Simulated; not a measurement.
# AlN: a Al vacancy

Aim: put a Al vacancy into a supercell of AlN, relax it, and see where its spin, its levels and any extra charge sit.

Method: DFT PBE, scalar-relativistic, plane waves, PAW.

## Step 1: The structure to begin with

Symmetry: P6_3/mmc, No. 194, hexagonal system. Conventional cell: a = 3.312 Å, b = 3.312 Å, c = 4.188 Å, α = 90.00°, β = 90.00°, γ = 120.00°. Al (site symmetry -6m2) is surrounded by 5 N at 1.91 to 2.09 Å. Around N (site symmetry -6m2) lie 5 Al at 1.91 to 2.09 Å.

As a file:

```xyz
48
Lattice="-4.9682 2.8684 4.1876 4.9682 -2.8684 4.1876 4.9682 8.6051 -4.1876" Properties=species:S:1:pos:R:3 pbc="T T T"
Al    0.0000    1.9123    3.1407
Al    4.9682   -0.9561    3.1407
Al   -1.6561    4.7806    3.1407
Al    3.3121    1.9122    3.1407
Al    1.6561    4.7806   -1.0469
Al    1.6561    4.7806    3.1407
Al    4.9682    4.7806    3.1407
Al    4.9682    4.7806   -1.0469
Al    3.3121    7.6490    3.1407
Al    3.3121    7.6490   -1.0469
Al    1.6561   -0.9561    3.1407
Al   -3.3121    1.9122    3.1407
Al    1.6561    0.9561    1.0469
Al    1.6561    0.9561    5.2344
Al    0.0000    3.8245    1.0469
Al    0.0000    3.8245    5.2345
Al    3.3121    3.8245    5.2345
Al    3.3121    3.8245    1.0469
Al    6.6242    3.8245    1.0469
Al    1.6561    6.6929    1.0469
Al    4.9682    6.6929    1.0469
Al    0.0000    9.5613    1.0469
Al   -1.6561    0.9561    5.2345
Al    3.3121   -1.9122    5.2345
N     0.0000    1.9123    1.0469
N     0.0000    1.9123    5.2344
N     3.3121    1.9122    5.2345
N     3.3121    1.9122    1.0469
N     1.6561    4.7806    5.2345
N     1.6561    4.7806    1.0469
N     4.9682    4.7806    1.0469
N     0.0000    7.6490    1.0469
N     3.3121    7.6490    1.0469
N     8.2803    4.7806    1.0469
N    -3.3121    1.9122    5.2345
N     1.6561   -0.9561    5.2345
N     1.6561    0.9561    3.1407
N    -3.3121    3.8245    3.1407
N     0.0000    3.8245    3.1407
N     4.9682    0.9561    3.1407
N     3.3121    3.8245   -1.0469
N     3.3121    3.8245    3.1407
N     1.6561    6.6929   -1.0469
N     1.6561    6.6929    3.1407
N     4.9682    6.6929    3.1407
N     4.9682    6.6929   -1.0469
N     3.3121   -1.9122    3.1407
N    -1.6561    0.9561    3.1407
```

The runs take a perfect supercell of 48 atoms; the defect goes to fractional position (0.542, 0.375, 0.167).

## Step 2: The perfect supercell

input.yaml

```yaml
crystal:
  lattice:
    - [-4.968174, 2.868376, 4.187563]
    - [4.968174, -2.868376, 4.187563]
    - [4.968174, 8.605129, -4.187563]
  atoms:
    - { symbol: Al, position: [0.541666, 0.375, 0.166667] }
    - { symbol: Al, position: [0.041666, 0.875, 0.166667] }
    - { symbol: Al, position: [0.875, 0.208334, 0.333333] }
    - { symbol: Al, position: [0.375, 0.708334, 0.333333] }
    - { symbol: Al, position: [0.208333, 0.041667, 0.5] }
    - { symbol: Al, position: [0.708333, 0.541667, 0.5] }
    - { symbol: Al, position: [0.541666, 0.875, 0.666667] }
    - { symbol: Al, position: [0.041666, 0.375, 0.666667] }
    - { symbol: Al, position: [0.875, 0.708334, 0.833333] }
    - { symbol: Al, position: [0.375, 0.208334, 0.833333] }
    - { symbol: Al, position: [0.208333, 0.541667, 0.0] }
    - { symbol: Al, position: [0.708333, 0.041667, 0.0] }
    - { symbol: Al, position: [0.125, 0.291666, 0.166667] }
    - { symbol: Al, position: [0.625, 0.791666, 0.166667] }
    - { symbol: Al, position: [0.458334, 0.125, 0.333333] }
    - { symbol: Al, position: [0.958334, 0.625, 0.333333] }
    - { symbol: Al, position: [0.791667, 0.958333, 0.5] }
    - { symbol: Al, position: [0.291667, 0.458333, 0.5] }
    - { symbol: Al, position: [0.125, 0.791666, 0.666667] }
    - { symbol: Al, position: [0.625, 0.291666, 0.666667] }
    - { symbol: Al, position: [0.458334, 0.625, 0.833333] }
    - { symbol: Al, position: [0.958334, 0.125, 0.833333] }
    - { symbol: Al, position: [0.791667, 0.458333, 0.0] }
    - { symbol: Al, position: [0.291667, 0.958333, 0.0] }
    - { symbol: "N", position: [0.291666, 0.125, 0.166667] }
    - { symbol: "N", position: [0.791666, 0.625, 0.166667] }
    - { symbol: "N", position: [0.625, 0.958334, 0.333333] }
    - { symbol: "N", position: [0.125, 0.458334, 0.333333] }
    - { symbol: "N", position: [0.958333, 0.791667, 0.5] }
    - { symbol: "N", position: [0.458333, 0.291667, 0.5] }
    - { symbol: "N", position: [0.291666, 0.625, 0.666667] }
    - { symbol: "N", position: [0.791666, 0.125, 0.666667] }
    - { symbol: "N", position: [0.625, 0.458334, 0.833333] }
    - { symbol: "N", position: [0.125, 0.958334, 0.833333] }
    - { symbol: "N", position: [0.958333, 0.291667, 0.0] }
    - { symbol: "N", position: [0.458333, 0.791667, 0.0] }
    - { symbol: "N", position: [0.375, 0.541666, 0.166667] }
    - { symbol: "N", position: [0.875, 0.041666, 0.166667] }
    - { symbol: "N", position: [0.708334, 0.375, 0.333333] }
    - { symbol: "N", position: [0.208334, 0.875, 0.333333] }
    - { symbol: "N", position: [0.041667, 0.208333, 0.5] }
    - { symbol: "N", position: [0.541667, 0.708333, 0.5] }
    - { symbol: "N", position: [0.375, 0.041666, 0.666667] }
    - { symbol: "N", position: [0.875, 0.541666, 0.666667] }
    - { symbol: "N", position: [0.708334, 0.875, 0.833333] }
    - { symbol: "N", position: [0.208334, 0.375, 0.833333] }
    - { symbol: "N", position: [0.041667, 0.708333, 0.0] }
    - { symbol: "N", position: [0.541667, 0.208333, 0.0] }
basis:
  ecutwfc: 420
  fft_grid_basis: typed
kpoints:
  mp_grid: { grid: [2, 2, 2] }
hamiltonian:
  xc: pbe
  pseudopotentials: { kind: paw }
scf:
  occupations: { method: gaussian, width: 0.05 }
output:
  forces: true
  stress: false
  eigenvalues: true
  bader: false
  write_density: true
  volumetric_format: npy
```

Run with:

```sh
dft run input.yaml --threads 4 --pin off --max-ram 10240MiB --backend cpu --events-out ev --progress --plain --runs-dir out
```

The log of the run, shortened:

```text
Warning: the atoms were moved onto the symmetric positions of the space group found under crystal.symmetry.tolerance 1.0e-5 (fractional; no operation is sought that the atoms, as they stand in a round, miss by more than twice it, and no atom is moved by as much as it), and the run uses [...]
Warning: RAYON_NUM_THREADS=4 ignored (pool sized by the plan → 4); use --threads N
[...]
Pseudopotentials: kind: paw
Pseudopotential: Al, paw, valence charge 3, recommended cutoff 420 eV (normal), Al.paw
Pseudopotential: N, paw, valence charge 5, recommended cutoff 420 eV (normal), N.paw
Functional definition: PBE
[...]
Crystal: 48 atoms, lattice volume = 477.402 Å³
Basis set: ecut = 420 eV, 9295 PW (Γ), exchange–correlation on 96×96×150 points (8 copies of the dense FFT grid, shifted against one another)
[...]
SCF iter   1: F=—  HF=-22176.647932 eV  |F-HF|=—  |Δ(HF+E_count)|=         —  Δρ=2.41e-3  dr2=2.25e-2  ethr=1.77e-3  ⟨swp⟩=6.4  Hψ=3207  notcnv=0  defer=55
[...]
SCF iter   6: F=-22176.639448 eV  HF=-22176.639448 eV  |F-HF|=2.94e-9  |Δ(HF+E_count)|=   9.80e-8  Δρ=1.27e-6  dr2=4.50e-9  ethr=5.21e-11  ⟨swp⟩=10.8  Hψ=2474  notcnv=0
[...]
SCF converged after 6 iterations
Free energy (F): -22176.639448 eV
[...]
E sigma→0 (E₀):  -22176.639448 eV
Fermi energy:    10.629302 eV
[...]
--- Forces (eV/Å), atoms counted from 1 ---
  atom   1  Al     0.00031181    -0.00018002    -0.00000000
  atom   2  Al     0.00031181    -0.00018002     0.00000000
  atom   3  Al     0.00031181    -0.00018002    -0.00000000
  atom   4  Al     0.00031181    -0.00018002    -0.00000000
  atom   5  Al     0.00031181    -0.00018002     0.00000000
  atom   6  Al     0.00031181    -0.00018002    -0.00000000
  atom   7  Al     0.00031181    -0.00018002    -0.00000000
  atom   8  Al     0.00031181    -0.00018002     0.00000000
[...]
--- Band table (eV; the first three rows and the last of 5) ---
[...]
```

Run time: 7.6 s. Hardware: 4 threads of Arm Neoverse N1, shared host; peak memory 1.7 GiB.

## Step 3: Relaxing the defect cell


input.yaml: that of step 2 with these lines changed.

```diff
@@ -6,3 +6,2 @@
   atoms:
-    - { symbol: Al, position: [0.541666, 0.375, 0.166667] }
     - { symbol: Al, position: [0.041666, 0.875, 0.166667] }
@@ -18,6 +17,6 @@
     - { symbol: Al, position: [0.708333, 0.041667, 0.0] }
-    - { symbol: Al, position: [0.125, 0.291666, 0.166667] }
-    - { symbol: Al, position: [0.625, 0.791666, 0.166667] }
-    - { symbol: Al, position: [0.458334, 0.125, 0.333333] }
-    - { symbol: Al, position: [0.958334, 0.625, 0.333333] }
+    - { symbol: Al, position: [0.1192089343, 0.2881396195, 0.1629728741] }
+    - { symbol: Al, position: [0.6248182233, 0.7977047767, 0.1707150851] }
+    - { symbol: Al, position: [0.4539649884, 0.1190854612, 0.3304636328] }
+    - { symbol: Al, position: [0.9530735314, 0.6218997246, 0.3309151618] }
     - { symbol: Al, position: [0.791667, 0.958333, 0.5] }
@@ -28,6 +27,6 @@
     - { symbol: Al, position: [0.958334, 0.125, 0.833333] }
-    - { symbol: Al, position: [0.791667, 0.458333, 0.0] }
-    - { symbol: Al, position: [0.291667, 0.958333, 0.0] }
-    - { symbol: "N", position: [0.291666, 0.125, 0.166667] }
-    - { symbol: "N", position: [0.791666, 0.625, 0.166667] }
+    - { symbol: Al, position: [0.7957176423, 0.4581858524, 0.0011376754] }
+    - { symbol: Al, position: [0.2931674469, 0.9578859254, 0.0025082231] }
+    - { symbol: "N", position: [0.2912418161, 0.1300363941, 0.1718305907], spin: 0.5 }
+    - { symbol: "N", position: [0.7906614728, 0.6332718887, 0.1665721341], spin: 0.5 }
     - { symbol: "N", position: [0.625, 0.958334, 0.333333] }
@@ -42,5 +41,5 @@
     - { symbol: "N", position: [0.458333, 0.791667, 0.0] }
-    - { symbol: "N", position: [0.375, 0.541666, 0.166667] }
+    - { symbol: "N", position: [0.3739805387, 0.5382624429, 0.1649873657], spin: 0.5 }
     - { symbol: "N", position: [0.875, 0.041666, 0.166667] }
-    - { symbol: "N", position: [0.708334, 0.375, 0.333333] }
+    - { symbol: "N", position: [0.7076618812, 0.3783848401, 0.3292420596], spin: 0.5 }
     - { symbol: "N", position: [0.208334, 0.875, 0.333333] }
@@ -53,3 +52,5 @@
     - { symbol: "N", position: [0.041667, 0.708333, 0.0] }
-    - { symbol: "N", position: [0.541667, 0.208333, 0.0] }
+    - { symbol: "N", position: [0.5364301352, 0.2081246829, -0.0002744261], spin: 0.5 }
+magnetization:
+  spin_polarized: true
 basis:
@@ -67,5 +68,10 @@
   stress: false
-  eigenvalues: true
+  eigenvalues: false
   bader: false
-  write_density: true
+  write_density: false
   volumetric_format: npy
+  populations: true
+relax:
+  adjacent_minimum: "off"
+  max_steps: 30
+  f_tol: 0.05
```

Run with:

```sh
dft run input.yaml --threads 4 --pin off --max-ram 10240MiB --backend cpu --events-out ev --progress --plain --runs-dir out
```

The log of the run:

```text
settings of this run that can trade accuracy for cost: output.eigenvalues: false. Do not mix this run's numbers with those of runs without the same settings; the input reference describes each key
Warning: RAYON_NUM_THREADS=4 ignored (pool sized by the plan → 4); use --threads N
Engine: dft, aarch64-unknown-linux-gnu
Pseudopotentials: kind: paw
Pseudopotential: Al, paw, valence charge 3, recommended cutoff 420 eV (normal), Al.paw
Pseudopotential: N, paw, valence charge 5, recommended cutoff 420 eV (normal), N.paw
Functional definition: PBE
  parameter kappa = 0.804
  parameter beta = 0.06672455060314922
  exchange = pbe_x(kappa = kappa, mu = beta*pi^2/3)
  correlation = pbe_c(beta = beta)
Crystal: 47 atoms, lattice volume = 477.402 Å³
Basis set: ecut = 420 eV, 9295 PW (Γ), exchange–correlation on 96×96×150 points (8 copies of the dense FFT grid, shifted against one another)
Bands: 143, of which v1, the nominal top of the filled ones, is band 95 counted from 1 (94 counted from 0)
Symmetry: 1 space group operations
Space group: P1 (ITA 1), of the structure as read, at distance tolerance 7.8e-5 Å
Magnetic group: BNS 1.1 (UNI 1), of the structure as read, at distance tolerance 7.8e-5 Å
k-points: 8
Non-local potential: Al, projectors of the file, l = 0: 2, l = 1: 2, l = 2: 1
Non-local potential: N, projectors of the file, l = 0: 2, l = 1: 2, l = 2: 1
PAW form: soft (Blöchl's): semilocal exchange-correlation on the pseudo side does not see the compensation charge
PAW one-centre angular grid: Al, 110 points (default); XC on 64 Gauss nodes
PAW one-centre angular grid: N, 110 points (default); XC on 64 Gauss nodes
Initial density: superposition of atomic densities (chi_scale 0.1, normalization cell, long waves kept (reshape's long-wave potential 0.19 eV rms))
Starting moments: Σ|m| = 2.5 μB on 5 of 47 sites
Initial wavefunctions: pseudopotential atomic-orbital guess
Functional: x = pbe(κ = 0.804, μ = 0.2195149727645171), c = pbe(β = 0.06672455060314922)
SCF iter   1: F=—  HF=-21659.302131 eV  |F-HF|=—  |Δ(HF+E_count)|=         —  Δρ=6.75e-2 (↑6.62e-2 ↓6.75e-2)  dr2=1.01e2  dr2_m=5.66e-1  M=3.000 μB ∫|m|=3.099 μB  β_m=0.30  ethr=3.10e-3  ⟨swp⟩=6.2  Hψ=10142  notcnv=0  defer=184
preconditioner: auto → Resta (q_TF=auto, 2.338 Å⁻¹)  ε∞=3.6  [insulator: Δε(μ)=0.070 eV  Ē_g=14.360 eV  σ=0.050 eV  W_gap=0.58  n_scr=104 (ndim 8)  ℏωp=23.4 eV  f_vac=0.000  D(μ)=5.83/eV (n_scr^D=26)  ε∞_Penn≈3.6]
spin=Collinear: Resta preconditioning applied to the charge; magnetization (m = ρ↑ − ρ↓) channel mixes plain (no charge-response kernel on spin).
SCF iter   2: F=—  HF=-21636.654550 eV  |F-HF|=—  |Δ(HF+E_count)|=    2.26e1  Δρ=3.28e-2 (↑3.16e-2 ↓3.28e-2)  dr2=2.45e1  dr2_m=1.35e-1  M=2.612 μB ∫|m|=2.723 μB  β_m=0.30  ethr=3.10e-3  ⟨swp⟩=3.2  Hψ=4387  notcnv=0  defer=630
preconditioner: auto → Kerker (q_TF=auto, 2.338 Å⁻¹)  [metal: Δε(μ)=0.017 eV  Ē_g=13.799 eV  σ=0.050 eV  W_gap=0.18  n_scr=104 (ndim 8)  ℏωp=23.4 eV  f_vac=0.000  D(μ)=14.70/eV (n_scr^D=104)]
spin=Collinear: Kerker preconditioning applied to the charge; magnetization (m = ρ↑ − ρ↓) channel mixes plain (no charge-response kernel on spin).
SCF iter   3: F=—  HF=-21630.359661 eV  |F-HF|=—  |Δ(HF+E_count)|=    6.29e0  Δρ=1.76e-2 (↑1.65e-2 ↓1.76e-2)  dr2=3.39e0  dr2_m=6.59e-2  M=2.464 μB ∫|m|=2.588 μB  β_m=0.30  ethr=3.10e-3  ⟨swp⟩=3.1  Hψ=3714  notcnv=0  defer=635
SCF iter   4: F=—  HF=-21629.923601 eV  |F-HF|=—  |Δ(HF+E_count)|=   4.36e-1  Δρ=1.15e-2 (↑1.03e-2 ↓1.15e-2)  dr2=1.36e0  dr2_m=4.98e-2  M=2.513 μB ∫|m|=2.634 μB  β_m=0.30  ethr=1.79e-3  ⟨swp⟩=1.6  Hψ=2527  notcnv=0  defer=642
SCF iter   5: F=—  HF=-21629.801601 eV  |F-HF|=—  |Δ(HF+E_count)|=   1.22e-1  Δρ=4.25e-3 (↑4.25e-3 ↓4.17e-3)  dr2=2.06e-1  dr2_m=2.12e-2  M=2.517 μB ∫|m|=2.639 μB  β_m=0.30  ethr=7.18e-4  ⟨swp⟩=2.2  Hψ=1775  notcnv=0  defer=647
[... 115 lines left out ...]
    - { symbol: Al, position: [0.1237172365691092, 0.792535056392105, 0.6665034912067294] }
    - { symbol: Al, position: [0.6238416973372263, 0.2926587756042399, 0.6667251325129235] }
    - { symbol: Al, position: [0.45837816778852447, 0.6261013727644763, 0.8340377270150323] }
    - { symbol: Al, position: [0.957460850831094, 0.12549195761577134, 0.8339223889761251] }
    - { symbol: Al, position: [0.7688897726052099, 0.4388909107279775, 0.004278428291826342] }
    - { symbol: Al, position: [0.3141349203299312, 0.9837242126674427, 0.004047455093054875] }
    - { symbol: N, position: [0.2851285267743681, 0.1186756343609182, 0.166612900023824] }
    - { symbol: N, position: [0.7989966180328463, 0.6321458794164795, 0.16661439456810712] }
    - { symbol: N, position: [0.6254394835427425, 0.9575831876440601, 0.3323207361520085] }
    - { symbol: N, position: [0.12446755853607559, 0.457762645585187, 0.3326940432199298] }
    - { symbol: N, position: [0.9571621358921752, 0.7920481873884127, 0.49936804029261134] }
    - { symbol: N, position: [0.45741354523678257, 0.2926924994655428, 0.49975689378807775] }
    - { symbol: N, position: [0.29080545663450585, 0.6258790161593712, 0.6666951820885438] }
    - { symbol: N, position: [0.7907007784306859, 0.12576042029374018, 0.6665348410068964] }
    - { symbol: N, position: [0.6243756184746297, 0.4592706031004098, 0.8338595437698904] }
    - { symbol: N, position: [0.12427586500227533, 0.9595333458478987, 0.8334634679143731] }
    - { symbol: N, position: [0.9584047141708905, 0.2916787492834926, 0.0005349705451801468] }
    - { symbol: N, position: [0.4597491952354972, 0.7918739086241473, 0.0009084740760921667] }
    - { symbol: N, position: [0.3598581183428492, 0.555867272828501, 0.16661001802507724] }
    - { symbol: N, position: [0.8782206657629507, 0.04011294124495296, 0.166636009427684] }
    - { symbol: N, position: [0.7235333167916365, 0.3739623703314255, 0.348361272704751] }
    - { symbol: N, position: [0.20752957678095213, 0.8782144335882471, 0.3337577160506142] }
    - { symbol: N, position: [0.043422362501647466, 0.2075259020984624, 0.5009874118759319] }
    - { symbol: N, position: [0.5406983909469492, 0.7099629980912774, 0.5006394639001901] }
    - { symbol: N, position: [0.3728616408739202, 0.04113373050800981, 0.6639875542441476] }
    - { symbol: N, position: [0.8754857192854908, 0.5437502703859595, 0.6692586025308118] }
    - { symbol: N, position: [0.709082249424388, 0.8731710375232543, 0.8322624499904503] }
    - { symbol: N, position: [0.2066840156644461, 0.37596234428267283, 0.8325934226831178] }
    - { symbol: N, position: [0.0403753392010468, 0.7110629242704516, -0.0005155098148933168] }
    - { symbol: N, position: [0.5417838819475447, 0.19219366476318575, -0.015102681828125783] }
--- Löwdin populations: 47 sites ---
  site symbol       q [e]    m [muB]
     0     Al      1.8839    -0.0055
     1     Al      1.8829    -0.0042
     2     Al      1.8831    -0.0029
     3     Al      1.8832    -0.0017
     4     Al      1.8805    -0.0014
     5     Al      1.8757    -0.0008
     6     Al      1.8757    -0.0008
     7     Al      1.8832    -0.0017
     8     Al      1.8805    -0.0014
     9     Al      1.8831    -0.0029
    10     Al      1.8829    -0.0042
    11     Al      1.8713    -0.0053
    12     Al      1.8702    -0.0054
    13     Al      1.8690    -0.0025
    14     Al      1.8681    -0.0025
    15     Al      1.8829    -0.0018
    16     Al      1.8826    -0.0018
    17     Al      1.8810    -0.0009
    18     Al      1.8811    -0.0009
    19     Al      1.8829    -0.0018
    20     Al      1.8826    -0.0018
    21     Al      1.8681    -0.0025
    22     Al      1.8690    -0.0025
    23      N      5.9175     0.0271
    24      N      5.9330     0.0308
    25      N      6.0038     0.0401
    26      N      6.0044     0.0391
    27      N      6.0156     0.0160
    28      N      6.0163     0.0164
    29      N      6.0265     0.0064
    30      N      6.0265     0.0064
    31      N      6.0156     0.0160
    32      N      6.0164     0.0163
    33      N      6.0044     0.0392
    34      N      6.0039     0.0400
    35      N      5.9961     0.0813
    36      N      5.9331     0.1319
    37      N      6.0026     0.0256
    38      N      5.9657     0.0456
    39      N      6.0299     0.0093
    40      N      6.0218     0.0219
    41      N      6.0316     0.0085
    42      N      6.0317     0.0085
    43      N      6.0299     0.0093
    44      N      6.0219     0.0219
    45      N      5.9658     0.0455
    46      N      6.0025     0.0256
  spilling = 0.009421 (of n_electrons = 189.000000)
settings of this run that can trade accuracy for cost: output.eigenvalues: false. Do not mix this run's numbers with those of runs without the same settings; the input reference describes each key
```

It took 5 min on 4 threads of Arm Neoverse N1, shared host; peak memory 2.1 GiB.

```
step  energy from step 1 (eV)  largest force component (eV/Å)
   1                    0.000                           1.745
   2                   -0.646                           1.057
   3                   -1.245                           0.572
   4                   -1.370                           0.348
   5                   -1.388                           0.198
   6                   -1.397                           0.016
   7                   -1.397                           0.016
```

[end of part 1 of 4]
